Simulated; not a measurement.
# FePt3 (Pm-3m): equation of state, part 3 of 4

How stiff is FePt3 (Pm-3m)? Energies and pressures are computed at volumes on both sides of the relaxed cell and fitted.

DFT LDA, scalar-relativistic, plane waves, PAW. Earlier steps stand in the parts before.

### 4 At 0.960 of the relaxed volume

input.yaml

```yaml
crystal:
  lattice:
    - [0.0, 3.7748648486, 3.7748648486]
    - [0.0, -3.7748648486, 3.7748648486]
    - [3.7613503959, 0.0, 0.0]
  atoms:
    - { symbol: Fe, position: [0.0, 0.0, 0.0], spin: 3.35 }
    - { symbol: Pt, position: [0.5, 0.0, 0.0] }
    - { symbol: Pt, position: [0.2500000665, 0.2500000665, 0.5] }
    - { symbol: Pt, position: [0.2500000665, -0.2500000665, 0.5] }
    - { symbol: Fe, position: [0.5, 0.5, 0.0], spin: -3.35 }
    - { symbol: Pt, position: [1.0, 0.5, 0.0] }
    - { symbol: Pt, position: [0.7499999335, 0.7499999335, 0.5] }
    - { symbol: Pt, position: [0.7499999335, 0.2500000665, 0.5] }
basis:
  ecutwfc: 420
  ecutrho_ratio: 4
kpoints:
  mp_grid: { grid: [8, 8, 10] }
hamiltonian:
  xc: lda
scf:
  occupations: { method: gaussian, width: 0.05 }
output:
  forces: true
  stress: true
  eigenvalues: true
  populations: true
magnetization:
  spin_polarized: true
relax:
  f_tol: 0.01
  max_steps: 40
  cell: { stress_tol: 0.1, fix: [volume] }
```

Launch:

```sh
$ dft run input.yaml --threads 4 --pin off --max-ram 10240MiB --backend cpu --events-out ev --progress --plain --runs-dir out
```

Log:

```text
Warning: RAYON_NUM_THREADS=4 ignored (pool sized by the plan → 4); use --threads N
Engine: dft, x86_64-unknown-linux-gnu
Pseudopotentials: kind: paw
Pseudopotential: Fe, paw, valence charge 16, recommended cutoff 420 eV (normal), Fe.paw
Pseudopotential: Pt, paw, valence charge 18, recommended cutoff 420 eV (normal), Pt.paw
Functional definition: SPW92
  exchange = slater_x
  correlation = pw_c
Crystal: 8 atoms, lattice volume = 107.196 Å³
Basis set: ecut = 420 eV, 2077 PW (Γ)
Bands: 89, of which v1, the nominal top of the filled ones, is band 70 counted from 1 (69 counted from 0)
Symmetry: 16 space group operations
Space group: P4/mmm (ITA 123), of the structure as read, at distance tolerance 4.8e-5 Å
Magnetic group: BNS 123.349 (UNI 1009), of the structure as read, at distance tolerance 4.8e-5 Å
k-points: 90 of 640
Non-local potential: Fe, projectors of the file, l = 0: 3, l = 1: 2, l = 2: 3, l = 3: 1
Non-local potential: Pt, projectors of the file, l = 0: 3, l = 1: 2, l = 2: 2, l = 3: 1
PAW form: soft (Blöchl's): semilocal exchange-correlation on the pseudo side does not see the compensation charge
PAW frozen core: Fe, regenerated for the run's functional, and the local potential with it (the file was generated under x = pbe(κ = 0.804, μ = 0.2195149727645171), c = pbe(β = 0.06672455060314922))
PAW frozen core: Pt, regenerated for the run's functional, and the local potential with it (the file was generated under x = pbe(κ = 0.804, μ = 0.2195149727645171), c = pbe(β = 0.06672455060314922))
PAW one-centre angular grid: Fe, 590 points (default); XC on 64 Gauss nodes
PAW one-centre angular grid: Pt, 590 points (default); XC on 64 Gauss nodes
Initial density: superposition of atomic densities (chi_scale 0.1, normalization cell)
Starting moments: Σ|m| = 6.7 μB on 2 of 8 sites
Starting magnetic order: antiferromagnet; a translation exchanges its spin sublattices: spin-degenerate at every k-point
Initial wavefunctions: pseudopotential atomic-orbital guess
Functional: x = slater, c = lda
WARN: the translation (0.5, 0.5, 0) carries every atom to within crystal.symmetry.tolerance of an atom of its element with the starting moment reversed, but both spin channels are solved: site 6 translated lies 1.88e-7 (fractional; 1.00e-6 Å) from site 2 (counted from 0 in this solve's list of atoms, which can differ from the deck's where the deck declares a space group, asks for a supercell or sets defects), and one channel is solved only where every such distance is under 5.68e-14 (fractional). A two-channel solve makes about twice the Hamiltonian applications of a one-channel solve. Where the deck types every atom, coordinates typed digit for digit as the partner's plus the translation, between 0 and 1 (0.2553 and 0.7553), lie under that distance; relaxed ones, or ones converted from Cartesian, may not. crystal.symmetry.spin_inversion_symmetry: false solves both channels without this notice (see the input reference for what else it changes)
SCF iter   1: F=—  HF=-82313.159102 eV  |F-HF|=—  |Δ(HF+E_count)|=         —  Δρ=5.62e-2 (↑5.62e-2 ↓5.62e-2)  dr2=1.47e1  dr2_m=8.19e-2  M=-0.000 μB ∫|m|=6.494 μB  β_m=0.30  ethr=3.10e-3  ⟨swp⟩=5.6  Hψ=53307  notcnv=0  defer=232
Mixer restart at iter 1: flushing history
preconditioner: auto → Kerker (q_TF=auto, 2.852 Å⁻¹)  [metal: Δε(μ)=0.011 eV  Ē_g=9.590 eV  σ=0.050 eV  W_gap=0.12  n_scr=38 (ndim 8)  ℏωp=31.3 eV  f_vac=0.000  D(μ)=5.79/eV (n_scr^D=62)]
spin=Collinear: Kerker preconditioning applied to the charge; magnetization (m = ρ↑ − ρ↓) channel mixes plain (no charge-response kernel on spin).
SCF iter   2: F=—  HF=-82311.783770 eV  |F-HF|=—  |Δ(HF+E_count)|=    1.38e0  Δρ=3.67e-2 (↑3.67e-2 ↓3.67e-2)  dr2=6.33e0  dr2_m=3.68e-2  M=0.000 μB ∫|m|=6.475 μB  β_m=0.56  ethr=3.10e-3  ⟨swp⟩=2.0  Hψ=19969  notcnv=0  defer=2065
SCF iter   3: F=—  HF=-82311.016076 eV  |F-HF|=—  |Δ(HF+E_count)|=   7.68e-1  Δρ=6.78e-3 (↑6.78e-3 ↓6.78e-3)  dr2=2.02e-1  dr2_m=3.32e-3  M=-0.000 μB ∫|m|=6.417 μB  β_m=0.78  ethr=3.10e-3  ⟨swp⟩=2.0  Hψ=24198  notcnv=0  defer=2064
SCF iter   4: F=—  HF=-82311.011592 eV  |F-HF|=—  |Δ(HF+E_count)|=         —  Δρ=6.83e-3 (↑6.83e-3 ↓6.82e-3)  dr2=1.11e-1  dr2_m=5.12e-4  M=0.000 μB ∫|m|=6.447 μB  β_m=0.78  ethr=1.44e-4  ⟨swp⟩=2.6  Hψ=28381  notcnv=0  defer=2062
Mixer restart at iter 4: flushing history
SCF iter   5: F=—  HF=-82311.036963 eV  |F-HF|=—  |Δ(HF+E_count)|=   2.54e-2  Δρ=6.09e-3 (↑6.09e-3 ↓6.09e-3)  dr2=1.20e-1  dr2_m=8.80e-4  M=-0.000 μB ∫|m|=6.412 μB  β_m=0.59  ethr=7.96e-5  ⟨swp⟩=3.0  Hψ=29671  notcnv=0  defer=2062
SCF iter   6: F=—  HF=-82311.002650 eV  |F-HF|=—  |Δ(HF+E_count)|=   3.43e-2  Δρ=1.44e-3 (↑1.44e-3 ↓1.44e-3)  dr2=3.53e-3  dr2_m=8.43e-4  M=0.000 μB ∫|m|=6.462 μB  β_m=0.80  ethr=7.96e-5  ⟨swp⟩=2.0  Hψ=30950  notcnv=0  defer=2064
SCF iter   7: F=—  HF=-82311.004591 eV  |F-HF|=—  |Δ(HF+E_count)|=   1.94e-3  Δρ=8.83e-4 (↑8.82e-4 ↓8.83e-4)  dr2=1.82e-3  dr2_m=3.62e-4  M=0.000 μB ∫|m|=6.484 μB  β_m=0.90  ethr=2.52e-6  ⟨swp⟩=2.0  Hψ=27853  notcnv=0  defer=2064
SCF iter   8: F=—  HF=-82311.004591 eV  |F-HF|=—  |Δ(HF+E_count)|=   8.08e-8  Δρ=2.29e-4 (↑2.29e-4 ↓2.29e-4)  dr2=2.40e-4  dr2_m=5.12e-6  M=-0.000 μB ∫|m|=6.483 μB  β_m=0.78  ethr=1.30e-6  ⟨swp⟩=2.0  Hψ=20311  notcnv=0  defer=2064
[... 3 lines left out ...]
SCF iter  12: F=—  HF=-82311.004595 eV  |F-HF|=—  |Δ(HF+E_count)|=   1.37e-8  Δρ=5.44e-6 (↑1.59e-6 ↓5.44e-6)  dr2=3.50e-8  dr2_m=4.54e-9  M=-0.000 μB ∫|m|=6.481 μB  β_m=0.80  ethr=1.31e-10  ⟨swp⟩=2.2  Hψ=24472  notcnv=0  defer=2064
SCF iter  13: F=-82311.004595 eV  HF=-82311.004595 eV  |F-HF|=5.97e-8  |Δ(HF+E_count)|=   2.75e-9  Δρ=6.21e-6 (↑6.21e-6 ↓1.41e-6)  dr2=6.38e-8  dr2_m=8.31e-9  M=0.000 μB ∫|m|=6.481 μB  ethr=2.50e-11  ⟨swp⟩=7.8  Hψ=69054  notcnv=0
SCF 1 converged in 13 iterations: F = -82311.004595 eV  dr2 = 6.38e-8
relax step   1: F+E_penalty+E_count = -82311.00459494 eV  Δ(F+E_penalty+E_count) = +0.000e0 eV  max|allowed force component| = 5.428e-6 eV/Å  Δτ_max = 0.0000 Å  P = +12.647 GPa  Ω = 107.196 Å³  fix = [volume]  reactions: volume +12.647 GPa  (13 SCF iters, dr2 threshold 1.00e-7 eV, accepted)
Initial density: handed on by an earlier stage of this run
Starting moments: Σ|m| = 6.7 μB on 2 of 8 sites; this step starts from the density that it was given
Initial wavefunctions: pseudopotential atomic-orbital guess (no wavefunctions were taken with the density)
the translation (0.5, 0.5, 0) carries every atom to within crystal.symmetry.tolerance of an atom of its element with the starting moment reversed, but both spin channels are solved: site 6 translated lies 1.88e-7 (fractional; 1.00e-6 Å) from site 2 (counted from 0 in this solve's list of atoms, which can differ from the deck's where the deck declares a space group, asks for a supercell or sets defects), and one channel is solved only where every such distance is under 5.68e-14 (fractional). A two-channel solve makes about twice the Hamiltonian applications of a one-channel solve. Where the deck types every atom, coordinates typed digit for digit as the partner's plus the translation, between 0 and 1 (0.2553 and 0.7553), lie under that distance; relaxed ones, or ones converted from Cartesian, may not. crystal.symmetry.spin_inversion_symmetry: false solves both channels without this notice (see the input reference for what else it changes)
iter 1 solved again at ethr=2.60e-8 eV; its pass at ethr=3.10e-3 eV (dr2=3.64e-5 eV) is discarded
SCF iter   1: F=—  HF=-82311.004595 eV  |F-HF|=—  |Δ(HF+E_count)|=         —  Δρ=1.38e-6 (↑1.38e-6 ↓6.20e-7)  dr2=1.55e-9  dr2_m=5.48e-10  M=-0.000 μB ∫|m|=6.481 μB  β_m=0.65  ethr=2.60e-8  ⟨swp⟩=4.2  Hψ=102191  notcnv=0
eigensolver tolerance schedule: the retry pair's looser diagonalisation over-reported the residual by 23457.42 of it (diagonalisation noise at 0.24 of the residual, at the tolerance the schedule requests for it); recorded, not acted on — ethr = c·dr2/N_el stays at c = 1.0e-1
preconditioner: auto → Kerker (q_TF=auto, 2.499 Å⁻¹)  [metal: Δε(μ)=0.012 eV  Ē_g=9.744 eV  σ=0.050 eV  W_gap=0.13  n_scr=30 (ndim 8)  ℏωp=31.3 eV  f_vac=0.000  D(μ)=5.59/eV (n_scr^D=46)]
spin=Collinear: Kerker preconditioning applied to the charge; magnetization (m = ρ↑ − ρ↓) channel mixes plain (no charge-response kernel on spin).
SCF iter   2: F=—  HF=-82311.004595 eV  |F-HF|=—  |Δ(HF+E_count)|=   2.66e-7  Δρ=9.92e-7 (↑5.24e-7 ↓9.92e-7)  dr2=7.31e-10  dr2_m=4.28e-10  M=-0.000 μB ∫|m|=6.481 μB  β_m=0.51  ethr=1.11e-12  ⟨swp⟩=3.0  Hψ=36700  notcnv=0
SCF iter   3: F=—  HF=-82311.004595 eV  |F-HF|=—  |Δ(HF+E_count)|=  2.33e-10  Δρ=6.15e-7 (↑6.15e-7 ↓5.08e-7)  dr2=4.59e-10  dr2_m=2.44e-10  M=-0.000 μB ∫|m|=6.481 μB  β_m=0.75  ethr=1.00e-12  ⟨swp⟩=2.0  Hψ=25166  notcnv=0
SCF iter   4: F=—  HF=-82311.004595 eV  |F-HF|=—  |Δ(HF+E_count)|=  5.82e-10  Δρ=4.02e-7 (↑4.02e-7 ↓3.96e-7)  dr2=3.11e-10  dr2_m=1.24e-10  M=-0.000 μB ∫|m|=6.481 μB  β_m=0.88  ethr=1.00e-12  ⟨swp⟩=2.0  Hψ=18011  notcnv=0
SCF iter   5: F=—  HF=-82311.004595 eV  |F-HF|=—  |Δ(HF+E_count)|=  1.75e-10  Δρ=1.26e-7 (↑1.26e-7 ↓1.05e-7)  dr2=4.59e-11  dr2_m=4.65e-12  M=-0.000 μB ∫|m|=6.481 μB  β_m=0.79  ethr=1.00e-12  ⟨swp⟩=2.0  Hψ=18815  notcnv=0
SCF iter   6: F=—  HF=-82311.004595 eV  |F-HF|=—  |Δ(HF+E_count)|=    0.00e0  Δρ=3.32e-7 (↑3.16e-7 ↓3.32e-7)  dr2=3.51e-10  dr2_m=2.42e-11  M=0.000 μB ∫|m|=6.481 μB  β_m=0.89  ethr=1.00e-12  ⟨swp⟩=1.1  Hψ=16084  notcnv=0
SCF iter   7: F=-82311.004595 eV  HF=-82311.004595 eV  |F-HF|=1.46e-11  |Δ(HF+E_count)|=  5.82e-11  Δρ=1.36e-7 (↑1.36e-7 ↓3.07e-8)  dr2=2.47e-11  dr2_m=5.12e-12  M=-0.000 μB ∫|m|=6.481 μB  ethr=1.00e-12  ⟨swp⟩=2.1  Hψ=44384  notcnv=0
SCF 2 converged in 7 iterations: F = -82311.004595 eV  dr2 = 2.47e-11
relax step   2: F+E_penalty+E_count = -82311.00459500 eV  Δ(F+E_penalty+E_count) = -5.661e-8 eV  max|allowed force component| = 1.430e-5 eV/Å  Δτ_max = 0.0000 Å  P = +12.647 GPa  Ω = 107.196 Å³  fix = [volume]  reactions: volume +12.647 GPa  stress off target by 5.81e-2 GPa on what of the cell is left free  SCF on the basis re-selected at this cell (its energy is not comparable with the rows above)  (7 SCF iters)
basis re-selected at this cell: Δ(F+E_penalty+E_count) = -5.661e-8 eV, ΔP = +0.000 GPa vs the last step (what re-selecting the basis moved, of the pressure what is left beyond the Pulay correction that the steps carried, after the strain that the cell walked since its last selection, with what the two solves' SCF thresholds leave and, on support functions, any second-order correction that the steps lacked; it is no measure of the basis error at this ecutwfc). This SCF's stress stands 5.81e-2 GPa from its target on what of the cell is left free (relax.cell.stress_tol is 1.00e-1 GPa) and its largest allowed force component is 1.43e-5 eV/Å (relax.f_tol is 1.00e-2 eV/Å): within both
SCF converged after 7 iterations
Magnetization: -0.0000 μB (70.0000 up, 70.0000 down)
Absolute magnetization: 6.4900 μB (∫|ρ↑−ρ↓|, with the PAW one-centre terms)
Spin contamination: 3.7356 ħ² per cell (⟨S²⟩ above its minimum at these occupations)
Per-site moments (μB) at R_I (Å): [(2.9975906025587413, 1.0990893753524233), (-6.026404665241222e-8, 1.0990892286492917), (-7.398227719758001e-8, 1.0990890819461405), (-7.398227779685954e-8, 1.0990890819461407), (-2.997590615310679, 1.0990890819461405), (-6.026404707593208e-8, 1.0990892286492917), (-7.398227772714241e-8, 1.0990890819461407), (-7.398227700955385e-8, 1.0990890819461405)]
Free energy (F): -82311.004595 eV
Harris-Foulkes:  -82311.004595 eV  (|F-HF|=1.46e-11)
Internal energy: -82310.997612 eV  (E = F + TS)
E sigma→0 (E₀):  -82311.001104 eV
Entropy (-TS):   -0.006983 eV (-0.873 meV/atom)
Fermi energy:    24.047975 eV
--- Per-component energies (eV) ---
  E_band       = -1029.180786
  E_kinetic    = 4545.799289
  E_local      = -12415.715773  (includes V_loc(G=0)·N_el)
  E_nonlocal   = 1691.508465
  E_hartree    = 4826.647664
  E_xc         = -1805.461312
  E_vxc        = -2131.141725  (∫ρ·V_xc dr)
  E_paw        = -57681.304610  (= ΣΔE_a)
  E_vpaw       = -2372.929005  (= ΣTr[D̂ρ^β])
  E_aug_tail   = 0.002598  (compensation charges beyond the density's cutoff)
  E_ewald      = -21476.060222
  E_core_change = 3.586288  (= ΣΔE_core)
  E_smearing   = -0.006983  (= −TS)
  E_closure    = 0.000000  (closes the sum)
  Σ components = -82311.004595   (vs F -82311.004595, Δ=0.00e0)
--- Forces (eV/Å), atoms counted from 1 ---
  atom   1  Fe     0.00000000     0.00000000     0.00000000
  atom   2  Pt     0.00000000     0.00000000     0.00000000
  atom   3  Pt     0.00000000     0.00000000    -0.00001430
  atom   4  Pt     0.00000000    -0.00001430    -0.00000000
  atom   5  Fe     0.00000000     0.00000000     0.00000000
  atom   6  Pt     0.00000000     0.00000000     0.00000000
  atom   7  Pt     0.00000000    -0.00000000     0.00001430
  atom   8  Pt     0.00000000     0.00001430     0.00000000
  max |Σ_I F_I| component: 6.72e-21 eV/Å
--- Stress (GPa, compression-positive) ---
       12.589322       0.000000       0.000000
        0.000000      12.676418       0.000000
        0.000000       0.000000      12.676418
  P = ⅓ Tr σ = 12.6474 GPa (126.474 kbar)
--- Band table (eV; the first three rows and the last of 180) ---
  k-point 0 ↑: bands = ["-75.0321", "-75.0048", "-75.0048", "-74.9857", "-74.9331", "-74.9253", "-64.3766", "-61.0634", "-30.8365", "-30.8365", "-30.7651", "-29.3961", "-29.3961", "-29.3892", "-29.3872", "-29.3372", "-29.1382", "-29.1382", "-29.1196", "-29.1004", "-29.0776", "-29.0776", "-29.0481", "-29.0481", "-28.9719", "-28.9244", "-28.9032", "-28.9032", "-28.8998", "-27.5856", "-27.5856", "-27.5755", "13.1420", "15.8787", "16.8029", "16.8036", "16.9091", "16.9122", "16.9122", "17.3182", "17.3182", "18.2105", "18.3799", "18.5899", "18.6113", "19.0423", "19.0423", "19.4882", "19.4882", "19.6098", "20.3117", "20.3117", "20.5689", "20.7232", "21.0271", "21.0271", "21.0938", "21.5069", "21.9676", "22.2056", "22.3706", "22.3706", "22.6691", "22.8651", "23.7756", "24.0018", "24.2075", "24.6312", "24.7159", "24.7685", "24.7685", "24.8834", "24.8834", "25.6046", "25.6046", "25.6800", "25.8835", "26.2085", "26.2512", "26.2512", "33.4078", "33.4900", "34.8351", "35.2505", "35.2505", "35.3134", "35.3413", "35.4612", "35.9073"]
  k-point 1 ↑: bands = ["-75.0314", "-75.0048", "-75.0048", "-74.9857", "-74.9330", "-74.9260", "-64.3766", "-61.0634", "-30.8366", "-30.8366", "-30.7655", "-29.4152", "-29.3901", "-29.3901", "-29.3787", "-29.3366", "-29.1772", "-29.1772", "-29.1009", "-29.0913", "-29.0625", "-29.0625", "-29.0243", "-29.0243", "-28.9718", "-28.9244", "-28.9125", "-28.9093", "-28.9093", "-27.5855", "-27.5855", "-27.5754", "13.2860", "15.9764", "16.8448", "16.9225", "16.9585", "16.9936", "16.9936", "17.1634", "17.1634", "17.6511", "17.7281", "19.0906", "19.0906", "19.2322", "19.2910", "19.6993", "19.7278", "19.7278", "20.3177", "20.3177", "20.5400", "20.7378", "20.7646", "20.9927", "20.9927", "21.3764", "22.2734", "22.3827", "22.4260", "22.4260", "22.5594", "22.9293", "23.7798", "23.8942", "23.8975", "23.8975", "24.0607", "24.6292", "24.7163", "24.7327", "24.7327", "25.0524", "25.8643", "26.1316", "26.1863", "26.1863", "26.6483", "26.6483", "33.3007", "33.4656", "34.1400", "34.1400", "34.3677", "34.4821", "35.3538", "35.3972", "35.3972"]
  k-point 2 ↑: bands = ["-75.0295", "-75.0048", "-75.0048", "-74.9857", "-74.9330", "-74.9278", "-64.3766", "-61.0634", "-30.8370", "-30.8370", "-30.7668", "-29.4720", "-29.3737", "-29.3737", "-29.3498", "-29.3331", "-29.2315", "-29.2315", "-29.1025", "-29.0602", "-29.0602", "-29.0336", "-28.9729", "-28.9729", "-28.9717", "-28.9489", "-28.9258", "-28.9258", "-28.9243", "-27.5854", "-27.5854", "-27.5753", "13.7056", "16.2503", "16.8173", "16.8173", "16.9460", "17.0332", "17.0672", "17.1687", "17.2660", "17.2705", "17.2705", "19.2302", "19.2302", "19.6258", "20.0022", "20.0494", "20.1875", "20.1875", "20.2333", "20.3400", "20.3400", "20.7417", "20.9282", "21.0332", "21.0332", "21.1234", "22.2329", "22.2371", "22.2371", "22.4051", "23.0173", "23.0456", "23.1179", "23.1179", "23.6060", "23.6487", "23.6961", "23.7877", "24.4933", "24.4933", "24.6503", "24.7175", "25.7907", "25.8874", "25.9706", "25.9706", "28.0641", "28.0641", "32.4121", "32.4121", "32.8521", "32.9031", "33.0216", "33.4554", "35.3121", "35.3121", "35.9438"]
  k-point 89 ↓: bands = ["-75.0048", "-75.0048", "-75.0048", "-75.0048", "-74.9330", "-74.9330", "-64.3766", "-61.0634", "-30.8311", "-30.8311", "-30.7688", "-29.3649", "-29.3649", "-29.3257", "-29.3087", "-29.1763", "-29.1762", "-29.1445", "-29.1445", "-29.1430", "-29.1273", "-29.1273", "-29.1232", "-29.0814", "-29.0393", "-28.9376", "-28.9376", "-28.9011", "-28.8760", "-27.5935", "-27.5935", "-27.5737", "17.3141", "17.3237", "17.3237", "17.3506", "18.0933", "18.2626", "18.3677", "18.3677", "18.5911", "18.5911", "18.6087", "18.6105", "19.0357", "19.0613", "19.0828", "19.0828", "19.3051", "19.3402", "19.3402", "19.6630", "19.8658", "19.8658", "20.2684", "20.7642", "21.0338", "21.0384", "21.0522", "21.0522", "21.0864", "21.0864", "21.7396", "22.0118", "22.0178", "22.2553", "22.2553", "22.4577", "22.5651", "22.5651", "23.3922", "23.8971", "25.6153", "25.6153", "25.9042", "26.2871", "26.3038", "26.3038", "26.3132", "26.3286", "34.9252", "35.1803", "35.3494", "35.3494", "35.7185", "35.7958", "35.7958", "35.8946", "36.1148"]
--- Relaxed structure (1 steps of the walk, 1 accepted, 1 SCFs on fresh bases) ---
  F+E_penalty+E_count = -82311.00459500 eV   max|allowed force component| = 1.430e-5 eV/Å   (the final SCF, on the basis selected at the relaxed cell)
  cell:  # Å, volume = 107.1955 Å³
    - [0.0, 3.7748648486, 3.7748648486]
    - [0.0, -3.7748648486, 3.7748648486]
    - [3.7613503959, 0.0, 0.0]
  atoms:
    - { symbol: Fe, position: [0.0, 0.0, 0.0] }
    - { symbol: Pt, position: [0.4999999999999999, 0.0, 0.0] }
    - { symbol: Pt, position: [0.25000006649999995, 0.25000006649999995, 0.49999999999999994] }
    - { symbol: Pt, position: [0.25000006649999995, -0.25000006649999995, 0.49999999999999994] }
    - { symbol: Fe, position: [0.4999999999999999, 0.4999999999999999, 0.0] }
    - { symbol: Pt, position: [0.9999999999999998, 0.49999999999999994, 0.0] }
    - { symbol: Pt, position: [0.7499999334999999, 0.7499999334999999, 0.49999999999999994] }
    - { symbol: Pt, position: [0.7499999334999998, 0.2500000664999999, 0.49999999999999994] }
--- Löwdin populations: 8 sites ---
  site symbol       q [e]    m [muB]
     0     Fe     15.5643     2.9967
     1     Pt     17.9169    -0.0000
     2     Pt     17.9072    -0.0000
     3     Pt     17.9072    -0.0000
     4     Fe     15.5643    -2.9967
     5     Pt     17.9169    -0.0000
     6     Pt     17.9072    -0.0000
     7     Pt     17.9072    -0.0000
  spilling = 0.010062 (of n_electrons = 140.000000)
```

Run time: 80 s. Hardware: 4 threads of Intel Xeon at 2.70GHz, shared host; peak memory 1.4 GiB.

Relaxation path:

| step | energy from step 1 (meV/atom) | largest force component (eV/Å) | pressure (GPa) | volume (Å³/atom) |
| --- | --- | --- | --- | --- |
| 1 | 0.0 | 0.000 | 12.65 | 13.399 |
| 2 | 0.0 | 0.000 | 12.65 | 13.399 |

Step 1 is the start. Step 2 repeats the geometry before it on a plane-wave basis chosen anew for the final cell, which leaves the energy as it was. The run keeps the 16 symmetry operations that it found, so it can't reach a distortion that breaks them.

Read off: volume 13.399 Å³/atom, pressure 12.65 GPa, metallic, moments in the atoms' spheres Fe 3.00, -3.00 μB.

(Continued in part 4 of 4.)
